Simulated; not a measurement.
# CHBe (doublet): wave-function methods side by side at scale of all distances = 2.436, 6-31G

How much of the correlation energy of CHBe (doublet) does each wave-function method recover here?

Program: an electronic-structure code, Gaussian basis. Level of theory: 6-31G, core rule «outside noble gas», up to 2 orbitals frozen. These are calculated values, not measurements.

To be run: UHF; CCSD(T) on ROHF; CCSD(T) on UHF; BCCD(T) on ROHF; CISD as a restricted active space (open shells left free, so some higher excitations enter); CCSDT(Q) on ROHF; CCSDT(Q) on UHF; CISDTQ; CCSDTQ on ROHF; CCSDTQ on UHF; CASSCF and MRCISD+Q, 3 electrons in 3 orbitals; CASSCF and NEVPT2, 3 electrons in 3 orbitals; CASSCF and MRCISD+Q, 7 electrons in 9 orbitals; CASSCF and NEVPT2, 7 electrons in 9 orbitals; Full CI; Full CI in the symmetry of the determinant.

19 further runs of the same task are left out: 7 for a known fault of the program, 9 that didn't finish, 3 set aside as unsound or not needed. Runs told in other sessions of the task aren't counted.

## (1) What is computed

The geometry derives from a PBE0/def2-TZVP stationary point (not a proven minimum). All distances are scaled together.

3 atoms, charge 0, spin multiplicity 2.

Atoms are counted from 1 here; the program's logs count them from 0.

No contacts short enough for the rule that draws bonds.

In the tables R marks a restricted open-shell determinant and U an unrestricted one; 'pair' is the active space of 3 electrons in 3 orbitals; 'valence' is the active space of 7 electrons in 9 orbitals; energies count from the table's Hartree-Fock row.

## (2) UHF

in.yaml

```yaml
crystal:
  periodic: [false, false, false]
  atoms:
    - {symbol: C, position_ang: [0.000000, 0.000000, 0.440510]}
    - {symbol: Be, position_ang: [0.000000, 0.000000, -3.516041]}
    - {symbol: H, position_ang: [0.000000, 0.000000, 3.075531]}
basis:
  gaussian: {orbitals: 6-31G}
magnetization: {spin_polarized: true, initial_magnetization: 1}
hamiltonian: {xc: hf}
output: {orbitals: {seedname: orbitals}}
```

Run with:

```sh
dft run in.yaml --threads 1 --pin off --events-out ev --progress --plain --max-ram 2393MiB
```

Log:

```text
Functional definition: HF
  name "HF"
  cite "Fock, Z. Phys. 61, 126 (1930) doi:10.1007/BF01340294"
  parent pbe
  exchange = exact_x
  correlation = 0
284 factors; integrals over basis functions are off by at most 2.7e-4 eV
mean field evaluation 1: about -1429.2902 eV, gradient 1.3e1 eV
mean field evaluation 2: about -1429.2903 eV, gradient 1.3e1 eV
mean field evaluation 4: about -1432.0618 eV, gradient 2.6e0 eV
mean field evaluation 8: about -1431.9196 eV, gradient 1.1e-1 eV
mean field evaluation 16: about -1435.2386 eV, gradient 2.1e-1 eV
mean field evaluation 32: about -1435.1856 eV, gradient 5.4e-1 eV
mean field evaluation 64: about -1435.1924 eV, gradient 6.7e-1 eV
mean field evaluation 96: about -1434.9280 eV, gradient 2.0e0 eV
mean field evaluation 128: about -1435.2245 eV, gradient 4.8e-2 eV
mean field evaluation 160: about -1435.2239 eV, gradient 1.5e-1 eV
mean field evaluation 192: about -1435.2217 eV, gradient 1.6e-2 eV
mean field evaluation 224: about -1432.4255 eV, gradient 3.2e0 eV
mean field evaluation 256: about -1434.7495 eV, gradient 3.7e0 eV
mean field evaluation 288: about -1434.4491 eV, gradient 6.3e-2 eV
mean field evaluation 320: about -1430.5603 eV, gradient 1.3e1 eV
mean field -1435.24707192 eV, -52.7443570477 hartree, gradient 7.5e-6 eV, S^2 1.878519; 15 other end points of the search recorded, 0 dependent functions left out
reference -1435.24707192 eV, -52.7443570477 hartree; 6, 5 occupied and 14, 15 virtual orbitals, 284 factors
Total energy: -1435.24707192 eV, -52.7443570477 hartree
```

Wall time 0.36 s (1 thread of Arm Neoverse V2, shared host).

From the report: ⟨S²⟩ of the determinant 1.879 (pure doublet: 0.75). The determinant of HF (⟨S²⟩ 1.88) is far from a pure spin state, so its energy mixes those of several spin states; that is harmless only where they are near-degenerate.

## (3) CCSD(T) on ROHF

Changes to in.yaml since step 2:

```diff
@@ -8,4 +8,4 @@
   gaussian: {orbitals: 6-31G}
-magnetization: {spin_polarized: true, initial_magnetization: 1}
-hamiltonian: {xc: hf}
-output: {orbitals: {seedname: orbitals}}
+magnetization: {spin_polarized: false, initial_magnetization: 1}
+correlation: {method: ccsd_t, electrons: outside_noble_gas}
+output: {forces: true}
```

Launched as before.

Log, cut to the lines that bear on the results:

```text
Functional definition: HF
  name "HF"
  cite "Fock, Z. Phys. 61, 126 (1930) doi:10.1007/BF01340294"
  parent pbe
[...]
284 factors; integrals over basis functions are off by at most 2.7e-4 eV
[...]
mean field -1432.76770980 eV, -52.6532421703 hartree, gradient 2.6e-6 eV, S^2 0.750000; 11 other end points of the search recorded, 0 dependent functions left out
[...]
determinant -1432.76770980 eV, -52.6532421703 hartree, with singles and doubles -1435.72569641 eV, -52.7619461732 hartree
determinant -1432.70090187 eV, -52.6507870241 hartree, with singles and doubles -1435.67846679 eV, -52.7602105169 hartree
determinant -1431.91493747 eV, -52.6219033654 hartree, with singles and doubles -1437.64814181 eV, -52.8325947387 hartree
determinant -1432.76770980 eV, -52.6532421703 hartree, with singles and doubles -1435.72366842 eV, -52.7618716458 hartree
[...]
2 core orbitals not correlated: weight in the atoms' cores, before any rotation towards them, 1.000 or more for the frozen orbitals, at most 0.000 for the correlated occupied ones
reference -1431.91493747 eV, -52.6219033654 hartree; 4, 3 occupied and 14, 15 virtual orbitals, 284 factors
second order -3.01029192 eV of doubles, -0.01568407 eV of singles
cycle   1  -5.59550413 eV  change   -1.7e-6 eV  update   4.3e-6
[...]
cycle   6  -5.59549937 eV  change   -5.1e-7 eV  update   4.7e-7
perturbative correction -0.14466232 eV, -0.0053162422 hartree
WARN: these amplitudes may be one of several solutions (largest doubles amplitude 0.29, level shift 1.11 eV)
[...]
Total energy: -1437.65509917 eV, -52.8328504167 hartree
Atom 0 at     0.000000     0.000000     0.440510 Å, force     0.000000    -0.000000     0.426054 eV/Å
Atom 1 at     0.000000     0.000000    -3.516041 Å, force     0.000000    -0.000000    -0.007307 eV/Å
Atom 2 at     0.000000     0.000000     3.075531 Å, force    -0.000000    -0.000000    -0.418746 eV/Å
Dipole moment:    -0.000000     0.000000    -0.040521 e Å
```

Wall time 1.4 s (1 thread of Arm Neoverse V2, shared host).

From the report: correlation -5.7402 eV; T1 0.153; largest double amplitude 0.29. The report flags that the cluster equations may have other roots.

## (4) CCSD(T) on UHF

Changes to in.yaml since step 3:

```diff
@@ -8,3 +8,3 @@
   gaussian: {orbitals: 6-31G}
-magnetization: {spin_polarized: false, initial_magnetization: 1}
+magnetization: {spin_polarized: true, initial_magnetization: 1}
 correlation: {method: ccsd_t, electrons: outside_noble_gas}
```

Launched as before.

Log, cut to the lines that bear on the results:

```text
Functional definition: HF
  name "HF"
  cite "Fock, Z. Phys. 61, 126 (1930) doi:10.1007/BF01340294"
  parent pbe
[...]
284 factors; integrals over basis functions are off by at most 2.7e-4 eV
[...]
mean field -1435.24707192 eV, -52.7443570477 hartree, gradient 1.1e-6 eV, S^2 1.878515; 52 other end points of the search recorded, 0 dependent functions left out
determinant -1435.24707192 eV, -52.7443570477 hartree, with singles and doubles -1437.52844778 eV, -52.8281960642 hartree
determinant -1435.22481588 eV, -52.7435391533 hartree, with singles and doubles -1437.52970222 eV, -52.8282421639 hartree
determinant -1435.21264114 eV, -52.7430917398 hartree, with singles and doubles -1437.46381702 eV, -52.8258209276 hartree
determinant -1435.20197449 eV, -52.7426997476 hartree, with singles and doubles -1437.46459998 eV, -52.8258497007 hartree
[...]
determinant -1434.36591602 eV, -52.7119751658 hartree, with singles and doubles -1437.32848764 eV, -52.8208476646 hartree
2 core orbitals not correlated: weight in the atoms' cores, before any rotation towards them, 1.000 or more for the frozen orbitals, at most 0.000 for the correlated occupied ones
reference -1435.22481600 eV, -52.7435391576 hartree; 4, 3 occupied and 14, 15 virtual orbitals, 284 factors
second order -1.21869175 eV of doubles, -0.00000000 eV of singles
cycle   1  -2.34810112 eV  change   -2.5e-4 eV  update   1.2e-4
[...]
cycle  14  -2.34780886 eV  change    1.4e-6 eV  update   8.4e-7
perturbative correction -0.02893549 eV, -0.0010633598 hartree
[...]
Total energy: -1437.60156035 eV, -52.8308829015 hartree
Atom 0 at     0.000000     0.000000     0.440510 Å, force     0.000000    -0.000000     0.434164 eV/Å
Atom 1 at     0.000000     0.000000    -3.516041 Å, force     0.000000     0.000000    -0.008847 eV/Å
Atom 2 at     0.000000     0.000000     3.075531 Å, force    -0.000000    -0.000000    -0.425317 eV/Å
Dipole moment:    -0.000000    -0.000000    -0.007719 e Å
```

It took 2.9 s on 1 thread of Arm Neoverse V2, shared host.

From the report: ⟨S²⟩ of the determinant 1.821 (pure doublet: 0.75); correlation -2.3767 eV; T1 0.061; largest double amplitude 0.22. The determinant of CCSD(T) (⟨S²⟩ 1.82) is far from a pure spin state, so its energy mixes those of several spin states; high orders of coupled cluster remove much of that, low ones don't.

## (5) BCCD(T) on ROHF

Changes to in.yaml since step 4:

```diff
@@ -8,4 +8,3 @@
   gaussian: {orbitals: 6-31G}
-magnetization: {spin_polarized: true, initial_magnetization: 1}
-correlation: {method: ccsd_t, electrons: outside_noble_gas}
-output: {forces: true}
+magnetization: {spin_polarized: false, initial_magnetization: 1}
+correlation: {method: bccd_t, electrons: outside_noble_gas}
```

Launched as before.

Log, cut to the lines that bear on the results:

```text
Functional definition: HF
  name "HF"
  cite "Fock, Z. Phys. 61, 126 (1930) doi:10.1007/BF01340294"
  parent pbe
[...]
284 factors; integrals over basis functions are off by at most 2.7e-4 eV
[...]
mean field -1432.76770980 eV, -52.6532421703 hartree, gradient 2.6e-6 eV, S^2 0.750000; 11 other end points of the search recorded, 0 dependent functions left out
[...]
determinant -1432.76770980 eV, -52.6532421703 hartree, with singles and doubles -1435.72569641 eV, -52.7619461732 hartree
determinant -1432.70090187 eV, -52.6507870241 hartree, with singles and doubles -1435.67846679 eV, -52.7602105169 hartree
determinant -1431.91493747 eV, -52.6219033654 hartree, with singles and doubles -1437.64814181 eV, -52.8325947387 hartree
determinant -1432.76770980 eV, -52.6532421703 hartree, with singles and doubles -1435.72366842 eV, -52.7618716458 hartree
determinant -1431.91493747 eV, -52.6219033654 hartree, with singles and doubles -1437.51043989 eV, -52.8275342866 hartree
unrestricted determinant -1435.24707192 eV, -52.7443570477 hartree, S^2 1.8785
2 core orbitals not correlated: weight in the atoms' cores, before any rotation towards them, 1.000 or more for the frozen orbitals, at most 0.000 for the correlated occupied ones
reference -1431.91493747 eV, -52.6219033654 hartree; 4, 3 occupied and 14, 15 virtual orbitals, 284 factors
second order -3.01029192 eV of doubles, -0.01568407 eV of singles
cycle   1  -5.64069195 eV  change   -4.5e-2 eV  update   1.0e-1
[...]
cycle  26  -5.65455882 eV  change    6.6e-6 eV  update   4.6e-6
perturbative correction -0.03117662 eV, -0.0011457196 hartree
WARN: these amplitudes may be one of several solutions (largest doubles amplitude 0.17, level shift 1.11 eV)
Total energy: -1437.60067291 eV, -52.8308502888 hartree
```

It took 1.1 s on 1 thread of Arm Neoverse V2, shared host.

From the report: correlation -5.6857 eV; largest double amplitude 0.17. The report flags that the cluster equations may have other roots.

## (6) CISD as a restricted active space (open shells left free, so some higher excitations enter)

Changes to in.yaml since step 5:

```diff
@@ -9,2 +9,2 @@
 magnetization: {spin_polarized: false, initial_magnetization: 1}
-correlation: {method: bccd_t, electrons: outside_noble_gas}
+correlation: {active_space: {ras: {orbitals: [3, 1, 14], electrons: 7, max_holes: 2, max_particles: 2}, fixed_orbitals: true}}
```

The command is unchanged.

Log:

```text
Functional definition: HF
  name "HF"
  cite "Fock, Z. Phys. 61, 126 (1930) doi:10.1007/BF01340294"
  parent pbe
  exchange = exact_x
  correlation = 0
284 factors; integrals over basis functions are off by at most 2.7e-4 eV
mean field evaluation 1: about -1429.1607 eV, gradient 1.7e1 eV
mean field evaluation 2: about -1429.1607 eV, gradient 1.7e1 eV
mean field evaluation 4: about -1430.5743 eV, gradient 1.3e1 eV
mean field evaluation 8: about -1432.3744 eV, gradient 6.2e0 eV
mean field evaluation 16: about -1432.7677 eV, gradient 2.6e-6 eV
mean field evaluation 32: about -1432.7009 eV, gradient 2.6e-4 eV
mean field evaluation 64: about -1432.7677 eV, gradient 7.3e-7 eV
mean field evaluation 96: about -1432.4951 eV, gradient 4.8e0 eV
mean field evaluation 128: about -1432.7651 eV, gradient 4.7e-1 eV
mean field -1432.76770980 eV, -52.6532421703 hartree, gradient 2.6e-6 eV, S^2 0.750000; 11 other end points of the search recorded, 0 dependent functions left out
reference -1432.76770980 eV, -52.6532421703 hartree; 6, 5 occupied and 14, 15 virtual orbitals, 284 factors
state -1435.85864710 eV, -52.7668320210 hartree
Total energy: -1435.85864710 eV, -52.7668320210 hartree
```

It took 0.57 s on 1 thread of Arm Neoverse V2, shared host.

From the report: 1,028 determinants.

## (7) CCSDT(Q) on ROHF

Changes to in.yaml since step 6:

```diff
@@ -9,2 +9,2 @@
 magnetization: {spin_polarized: false, initial_magnetization: 1}
-correlation: {active_space: {ras: {orbitals: [3, 1, 14], electrons: 7, max_holes: 2, max_particles: 2}, fixed_orbitals: true}}
+correlation: {method: ccsdt_q, electrons: outside_noble_gas}
```

Launched as before.

Log, cut to the lines that bear on the results:

```text
Functional definition: HF
  name "HF"
  cite "Fock, Z. Phys. 61, 126 (1930) doi:10.1007/BF01340294"
  parent pbe
[...]
439 factors; integrals over basis functions are off by at most 1.2e-7 eV
[...]
mean field -1432.76777057 eV, -52.6532444037 hartree, gradient 2.6e-6 eV, S^2 0.750000; 11 other end points of the search recorded, 0 dependent functions left out
[...]
determinant -1432.76777057 eV, -52.6532444037 hartree, with singles and doubles -1435.72578230 eV, -52.7619493296 hartree
determinant -1432.70097077 eV, -52.6507895562 hartree, with singles and doubles -1435.67855101 eV, -52.7602136119 hartree
determinant -1431.91493691 eV, -52.6219033448 hartree, with singles and doubles -1437.64806826 eV, -52.8325920358 hartree
determinant -1432.76777057 eV, -52.6532444037 hartree, with singles and doubles -1435.72373740 eV, -52.7618741811 hartree
determinant -1431.91493691 eV, -52.6219033448 hartree, with singles and doubles -1437.51045525 eV, -52.8275348508 hartree
unrestricted determinant -1435.24708852 eV, -52.7443576578 hartree, S^2 1.8785
2 core orbitals not correlated: weight in the atoms' cores, before any rotation towards them, 1.000 or more for the frozen orbitals, at most 0.000 for the correlated occupied ones
reference -1431.91493691 eV, -52.6219033448 hartree; 4, 3 occupied and 14, 15 virtual orbitals, 439 factors
second order -3.01035561 eV of doubles, -0.01568326 eV of singles
cycle   1  -5.59551692 eV  change    1.4e-6 eV  update   4.1e-2
[...]
cycle  40  -5.72284236 eV  change    1.6e-7 eV  update   6.0e-7
perturbative correction -0.00068218 eV, -0.0000250695 hartree
WARN: these amplitudes may be one of several solutions (largest doubles amplitude 0.35, level shift 1.11 eV)
Total energy: -1437.63846145 eV, -52.8322389918 hartree
```

Run time: 2.9 s. Hardware: 1 thread of Arm Neoverse V2, shared host.

From the report: correlation -5.7235 eV; T1 0.098; largest double amplitude 0.35. The report flags that the cluster equations may have other roots.

## (8) CCSDT(Q) on UHF

Changes to in.yaml since step 7:

```diff
@@ -8,3 +8,3 @@
   gaussian: {orbitals: 6-31G}
-magnetization: {spin_polarized: false, initial_magnetization: 1}
+magnetization: {spin_polarized: true, initial_magnetization: 1}
 correlation: {method: ccsdt_q, electrons: outside_noble_gas}
```

The command is unchanged.

Log, cut to the lines that bear on the results:

```text
Functional definition: HF
  name "HF"
  cite "Fock, Z. Phys. 61, 126 (1930) doi:10.1007/BF01340294"
  parent pbe
[...]
439 factors; integrals over basis functions are off by at most 1.2e-7 eV
[...]
mean field -1435.24708852 eV, -52.7443576578 hartree, gradient 1.1e-6 eV, S^2 1.878512; 58 other end points of the search recorded, 0 dependent functions left out
determinant -1435.24708852 eV, -52.7443576578 hartree, with singles and doubles -1437.52848552 eV, -52.8281974509 hartree
determinant -1435.22484489 eV, -52.7435402194 hartree, with singles and doubles -1437.52973936 eV, -52.8282435290 hartree
determinant -1435.21266886 eV, -52.7430927584 hartree, with singles and doubles -1437.46385239 eV, -52.8258222273 hartree
determinant -1435.20199061 eV, -52.7427003400 hartree, with singles and doubles -1437.46463687 eV, -52.8258510564 hartree
[...]
determinant -1434.45073143 eV, -52.7150920744 hartree, with singles and doubles -1437.43318846 eV, -52.8246953488 hartree
determinant -1434.42069856 eV, -52.7139883869 hartree, with singles and doubles -1437.44807048 eV, -52.8252422529 hartree
determinant -1434.41966708 eV, -52.7139504804 hartree, with singles and doubles -1437.44472871 eV, -52.8251194452 hartree
determinant -1434.36597375 eV, -52.7119772870 hartree, with singles and doubles -1437.32858592 eV, -52.8208512762 hartree
2 core orbitals not correlated: weight in the atoms' cores, before any rotation towards them, 1.000 or more for the frozen orbitals, at most 0.000 for the correlated occupied ones
reference -1435.22484501 eV, -52.7435402237 hartree; 4, 3 occupied and 14, 15 virtual orbitals, 439 factors
second order -1.21869072 eV of doubles, -0.00000000 eV of singles
cycle   1  -1.72094008 eV  change   -5.0e-1 eV  update   9.6e-2
[...]
cycle  12  -2.41407940 eV  change   -2.1e-7 eV  update   2.3e-7
perturbative correction -0.00152767 eV, -0.0000561409 hartree
Total energy: -1437.64045208 eV, -52.8323121463 hartree
```

It took 7 s on 1 thread of Arm Neoverse V2, shared host.

From the report: ⟨S²⟩ of the determinant 1.821 (pure doublet: 0.75); correlation -2.4156 eV; T1 0.073; largest double amplitude 0.41. The determinant of CCSDT(Q) (⟨S²⟩ 1.82) is far from a pure spin state, so its energy mixes those of several spin states; high orders of coupled cluster remove much of that, low ones don't.

## (9) CISDTQ

Changes to in.yaml since step 8:

```diff
@@ -8,3 +8,3 @@
   gaussian: {orbitals: 6-31G}
-magnetization: {spin_polarized: true, initial_magnetization: 1}
-correlation: {method: ccsdt_q, electrons: outside_noble_gas}
+magnetization: {spin_polarized: false, initial_magnetization: 1}
+correlation: {active_space: {ras: {orbitals: [3, 1, 14], electrons: 7, max_holes: 4, max_particles: 4}, fixed_orbitals: true}}
```

Launched as before.

Log:

```text
Functional definition: HF
  name "HF"
  cite "Fock, Z. Phys. 61, 126 (1930) doi:10.1007/BF01340294"
  parent pbe
  exchange = exact_x
  correlation = 0
284 factors; integrals over basis functions are off by at most 2.7e-4 eV
mean field evaluation 1: about -1429.1607 eV, gradient 1.7e1 eV
mean field evaluation 2: about -1429.1607 eV, gradient 1.7e1 eV
mean field evaluation 4: about -1430.5743 eV, gradient 1.3e1 eV
mean field evaluation 8: about -1432.3744 eV, gradient 6.2e0 eV
mean field evaluation 16: about -1432.7677 eV, gradient 2.6e-6 eV
mean field evaluation 32: about -1432.7009 eV, gradient 2.6e-4 eV
mean field evaluation 64: about -1432.7677 eV, gradient 7.3e-7 eV
mean field evaluation 96: about -1432.4951 eV, gradient 4.8e0 eV
mean field evaluation 128: about -1432.7651 eV, gradient 4.7e-1 eV
mean field -1432.76770980 eV, -52.6532421703 hartree, gradient 2.6e-6 eV, S^2 0.750000; 11 other end points of the search recorded, 0 dependent functions left out
reference -1432.76770980 eV, -52.6532421703 hartree; 6, 5 occupied and 14, 15 virtual orbitals, 284 factors
state -1437.57752558 eV, -52.8299996402 hartree
Total energy: -1437.57752558 eV, -52.8299996402 hartree
```

It took 4.6 s on 1 thread of Arm Neoverse V2, shared host.

From the report: 94,144 determinants.

## (10) CCSDTQ on ROHF

Changes to in.yaml since step 9:

```diff
@@ -9,2 +9,2 @@
 magnetization: {spin_polarized: false, initial_magnetization: 1}
-correlation: {active_space: {ras: {orbitals: [3, 1, 14], electrons: 7, max_holes: 4, max_particles: 4}, fixed_orbitals: true}}
+correlation: {method: ccsdtq, electrons: outside_noble_gas}
```

The command is unchanged.

Log, cut to the lines that bear on the results:

```text
Functional definition: HF
  name "HF"
  cite "Fock, Z. Phys. 61, 126 (1930) doi:10.1007/BF01340294"
  parent pbe
[...]
439 factors; integrals over basis functions are off by at most 1.2e-7 eV
[...]
mean field -1432.76777057 eV, -52.6532444037 hartree, gradient 2.6e-6 eV, S^2 0.750000; 11 other end points of the search recorded, 0 dependent functions left out
[...]
determinant -1432.76777057 eV, -52.6532444037 hartree, with singles and doubles -1435.72578230 eV, -52.7619493296 hartree
determinant -1432.70097077 eV, -52.6507895562 hartree, with singles and doubles -1435.67855101 eV, -52.7602136119 hartree
determinant -1431.91493691 eV, -52.6219033448 hartree, with singles and doubles -1437.64806826 eV, -52.8325920358 hartree
determinant -1432.76777057 eV, -52.6532444037 hartree, with singles and doubles -1435.72373740 eV, -52.7618741811 hartree
determinant -1431.91493691 eV, -52.6219033448 hartree, with singles and doubles -1437.51045525 eV, -52.8275348508 hartree
unrestricted determinant -1435.24708852 eV, -52.7443576578 hartree, S^2 1.8785
2 core orbitals not correlated: weight in the atoms' cores, before any rotation towards them, 1.000 or more for the frozen orbitals, at most 0.000 for the correlated occupied ones
reference -1431.91493691 eV, -52.6219033448 hartree; 4, 3 occupied and 14, 15 virtual orbitals, 439 factors
second order -3.01035561 eV of doubles, -0.01568326 eV of singles
cycle   1  -5.59551692 eV  change    1.4e-6 eV  update   4.1e-2
[...]
cycle  22  -5.72458663 eV  change   -5.1e-9 eV  update   6.5e-7
WARN: these amplitudes may be one of several solutions (largest doubles amplitude 0.35, level shift 1.11 eV)
Total energy: -1437.63952354 eV, -52.8322780230 hartree
```

It took 34 s on 1 thread of Arm Neoverse V2, shared host.

From the report: correlation -5.7246 eV; T1 0.098; largest double amplitude 0.35. The report flags that the cluster equations may have other roots.

(Part 1 of 2 ends here.)
